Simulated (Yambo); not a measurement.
An input for Yambo 5.3.0 (LiRh):

Contents of optics5.in:

```
optics
chi
DipApproach= "Covariant"
Chimod= "IP"
% BndsRnXd
 1 | 25 |
%
% LongDrXd
 1 | 1 | 0 |
%
% QpntsRXd
 1 | 1 |
%
% EnRngeXd
 0 | 20 | eV
%
% DmRngeXd
 0.1 | 0.1 | eV
%
ETStpsXd= 150
```

Contents of scf.in:

```
&CONTROL
  calculation = 'scf'
  prefix = 'pwscf'
  outdir = './tmp'
  pseudo_dir = './pseudo'
/
&SYSTEM
  ibrav = 0
  nat = 2
  ntyp = 2
  ecutwfc = 88
  nbnd = 16
  occupations = 'smearing'
  smearing = 'fd'
  degauss = 0.00367493
  force_symmorphic = .true.
/
&ELECTRONS
  conv_thr = 4d-10
  electron_maxstep = 120
  mixing_beta = 0.5
/
ATOMIC_SPECIES
Rh   102.9055 Rh.upf
Li     6.9400 Li.upf
CELL_PARAMETERS bohr
   5.0121214700    0.0000000000    0.0000000000
  -2.5060607350    4.3406245199    0.0000000000
   0.0000000000    0.0000000000    8.1760973845
ATOMIC_POSITIONS bohr
Rh     2.5060607352    1.4468748398    0.0000000000
Li     0.0000000000    0.0000000000    4.0880486922
K_POINTS automatic
12 12 8 0 0 0
```

Contents of nscf.in:

```
&CONTROL
  calculation = 'nscf'
  prefix = 'pwscf'
  outdir = './tmp'
  pseudo_dir = './pseudo'
/
&SYSTEM
  ibrav = 0
  nat = 2
  ntyp = 2
  ecutwfc = 88
  nbnd = 35
  occupations = 'smearing'
  smearing = 'fd'
  degauss = 0.00367493
  force_symmorphic = .true.
/
&ELECTRONS
  conv_thr = 1d-08
  diago_full_acc = .true.
  diago_thr_init = 1d-06
/
ATOMIC_SPECIES
Rh   102.9055 Rh.upf
Li     6.9400 Li.upf
CELL_PARAMETERS bohr
   5.0121214700    0.0000000000    0.0000000000
  -2.5060607350    4.3406245199    0.0000000000
   0.0000000000    0.0000000000    8.1760973845
ATOMIC_POSITIONS bohr
Rh     2.5060607352    1.4468748398    0.0000000000
Li     0.0000000000    0.0000000000    4.0880486922
K_POINTS automatic
12 12 8 0 0 0
```

Potentials or basis: PseudoDojo 0.4.1 SR LDA standard.

Command:

```bash
$ OMP_NUM_THREADS=1 pw.x -in scf.in > scf.out
$ OMP_NUM_THREADS=1 pw.x -in nscf.in > nscf.out
$ cd tmp/pwscf.save; p2y; mv SAVE ../..; cd ../..
$ OMP_NUM_THREADS=1 yambo
$ OMP_NUM_THREADS=1 yambo -F optics5.in -J optics5 -C optics5_out
```

**Question.** What does the program do with it?

**Answer.** The run stopped without a result. It printed:

Yambo's report:

```text
[... sections 02.01 to 02.04 as in the set-up run ...]

  [02.05] Energies & Occupations
  ==============================

  [X] === General ===
  [X] Electronic Temperature                        :  0.258606E-1   300.100    [eV K]
  [X] Bosonic    Temperature                        :  0.258606E-1   300.100    [eV K]
  [X] Finite Temperature mode                       : yes
  [X] El. density                                   :  0.75876E+24 [cm-3]
[... 81 lines left out ...]

  [04.01] Setup: observables and procedures
  =========================================

   Smallest q vectors (crystal coordinates) :
        0.083333      0.083333      0.125000
   Smallest g0 vector in each direction: positive:   9   7   3
                                         negative:   4   6   2
   Lenght of G vectors in each direction:     1.44753025    1.44753025    0.76848220

  [ERROR] STOP signal received while in[04.01] Setup: observables and procedures

  [ERROR] Covariant dipoles not implemented for metals
```

Among its messages:

```text
[X] Metallic system
```

The Yambo run behind this (2 atoms in its input) lasted 1.3 s of wall time on one thread of Arm Neoverse V2. The host was shared with other jobs, which can slow a run. The ground-state run before it isn't counted.
